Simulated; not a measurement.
**SiGeNH (triplet): inputs that go wrong at a displaced geometry (v2)**

3 inputs are run for SiGeNH (triplet) as typed; the log has to tell whether the result can be used and what must change.

Program: an electronic-structure code, Gaussian basis. Level of theory: the settings change from run to run. These are calculated values, not measurements.

20 further runs of the same task are left out: 5 that didn't finish, 15 set aside as unsound or not needed.

### Step 1. The system

The geometry is a PBE0/def2-TZVP stationary point (not a proven minimum) with its atoms shifted at random (size 0.100 Å). No spin-orbit coupling is included. 

4 atoms, charge 0, spin multiplicity 3.

Atoms are counted from 1 here; the program's logs count them from 0.

Bond lengths: Ge1–Si2 2.263 Å, Ge1–H4 1.748 Å, Si2–N3 1.659 Å, Si2–H4 1.634 Å. Angles: Si2–Ge1–H4 45.9°, Ge1–Si2–N3 164.6°, Ge1–Si2–H4 50.2°, N3–Si2–H4 115.3°, Ge1–H4–Si2 83.9°.

### Step 2. Input 1

File in.yaml:

```yaml
crystal:
  periodic: [false, false, false]
  atoms:
    - {symbol: Ge, position_ang: [0.050734, 0.017558, 1.027593]}
    - {symbol: Si, position_ang: [-0.114141, -0.150150, -1.222734]}
    - {symbol: N, position_ang: [-0.037520, 0.125385, -2.857154]}
    - {symbol: H, position_ang: [0.045588, 1.176017, -0.281730]}
basis:
  gaussian: {orbitals: cc-pVDZ}
magnetization: {spin_polarized: false, initial_magnetization: 3}
correlation: {method: bccd_t, electrons: outside_noble_gas}
scf: {lower_state_search: full}
```

On the command line:

```
> dft run in.yaml --threads 1 --pin off --events-out ev --progress --plain --max-ram 2393MiB
```

The program printed:

```text
Error: a molecule whose nuclei and cores have a total charge of 54 cannot have a net charge of 0 together with 3 unpaired electrons
```

It took 0.03 s on 1 thread of Arm Neoverse V2, shared host.

Diagnosis: The run was refused. The number of unpaired electrons doesn't fit the electron count. To mend it, make charge and initial_magnetization agree.

### Step 3. Input 2

File in.yaml:

```yaml
crystal:
  periodic: [false, false, false]
  atoms:
    - {symbol: Ge, position_ang: [0.050734, 0.017558, 1.027593]}
    - {symbol: Si, position_ang: [-0.114141, -0.150150, -1.222734]}
    - {symbol: N, position_ang: [-0.037520, 0.125385, -2.857154]}
    - {symbol: H, position_ang: [0.045588, 1.176017, -0.281730]}
basis:
  gaussian: {orbitals: 6-31G}
magnetization: {spin_polarized: false, initial_magnetization: 2}
correlation: {method: ccsd(t), electrons: outside_noble_gas}
output: {forces: true}
```

Same command.

The program printed:

```text
Error: YAML parse error: error: line 11 column 23: unknown variant `ccsd(t)`, expected one of mp2, rpa, ccsd, ccsd_t, bccd, bccd_t, ccsdt, ccsdt_q, ccsdt_q_b, ccsdtq, fci, sc_nevpt2, fic_nevpt4_sd, fic_mrcisd_q, fic_mrcisd_q_relaxed
  --> <input>:11:23
   |
 9 |   gaussian: {orbitals: 6-31G}
10 | magnetization: {spin_polarized: false, initial_magnetization: 2}
11 | correlation: {method: ccsd(t), electrons: outside_noble_gas}
   |                       ^ unknown variant `ccsd(t)`, expected one of mp2, rpa, ccsd, ccsd_t, bccd, bccd_t, ccsdt, ccsdt_q, ccsdt_q_b, ccsdtq, fci, sc_nevpt2, fic_nevpt4_sd, fic_mrcisd_q, fic_mrcisd_q_relaxed
12 | output: {forces: true}
   |
```

It took 0.03 s on 1 thread of Arm Neoverse V2, shared host.

**Diagnosis.** The run was refused. The method's name isn't one that the program knows. To mend it, name one from the list in the message.

### Step 4. Input 3

File in.yaml:

```yaml
crystal:
  periodic: [false, false, false]
  atoms:
    - {symbol: Ge, position_ang: [0.095872, 0.033179, 1.941842]}
    - {symbol: Si, position_ang: [-0.215692, -0.283738, -2.310600]}
    - {symbol: N, position_ang: [-0.070902, 0.236940, -5.399164]}
    - {symbol: H, position_ang: [0.086148, 2.222319, -0.532385]}
basis:
  gaussian: {orbitals: def2-SVP}
magnetization: {spin_polarized: false, initial_magnetization: 2}
correlation: {active_space: {ras: {orbitals: [6, 2, 41], electrons: 14, max_holes: 2, max_particles: 2}, fixed_orbitals: true}}
output: {forces: true}
```

Launched as before.

The program printed, shortened:

```text
Functional definition: HF
  name "HF"
  cite "Fock, Z. Phys. 61, 126 (1930) doi:10.1007/BF01340294"
  parent pbe
[...]
680 factors; integrals over basis functions are off by at most 5.1e-4 eV
[...]
mean field -65808.06672438 eV, -2418.4018458111 hartree, gradient 6.4e-9 eV, S^2 2.000000; 13 other end points of the search recorded, 0 dependent functions left out
reference -65808.06672438 eV, -2418.4018458111 hartree; 28, 26 occupied and 41, 43 virtual orbitals, 680 factors
state -65815.02739726 eV, -2418.6576458214 hartree
[...]
Total energy: -65815.02739726 eV, -2418.6576458214 hartree
Atom 0 at     0.095872     0.033179     1.941842 Å, force    -0.051691     0.740586    -1.605190 eV/Å
Atom 1 at    -0.215692    -0.283738    -2.310600 Å, force     0.145986     0.685529     0.121418 eV/Å
Atom 2 at    -0.070902     0.236940    -5.399164 Å, force    -0.036465    -0.123681     1.004540 eV/Å
Atom 3 at     0.086148     2.222319    -0.532385 Å, force    -0.057830    -1.302434     0.479232 eV/Å
Dipole moment:    -0.006102    -0.631643     1.213918 e Å
```

Run time: 53 s. Hardware: 1 thread of Arm Neoverse V2, shared host; peak memory 0.34 GiB.

What is wrong: The run converged, which proves nothing about the input. The coordinates are scaled by the bohr-ångström factor. The shortest distance is 3.09 Å, against 1.63 Å in the geometry of step 1. Its energy belongs to another geometry. To mend it, restore the coordinates in ångström.

### Step 5. Summary

| input | level | ended | cause | time |
| --- | --- | --- | --- | --- |
| 1 | BCCD(T) on ROHF/cc-pVDZ | refused | the number of unpaired electrons doesn't fit the electron count | 0.03 s |
| 2 | 'ccsd(t)'/6-31G | refused | the method's name isn't one that the program knows | 0.03 s |
| 3 | CISD/def2-SVP | converged | the coordinates are scaled by the bohr-ångström factor | 53 s |

2 refused, 1 converged. The input that converges on a wrong geometry or spin is the dangerous one: no error points at it, so geometry and ⟨S²⟩ have to be checked.
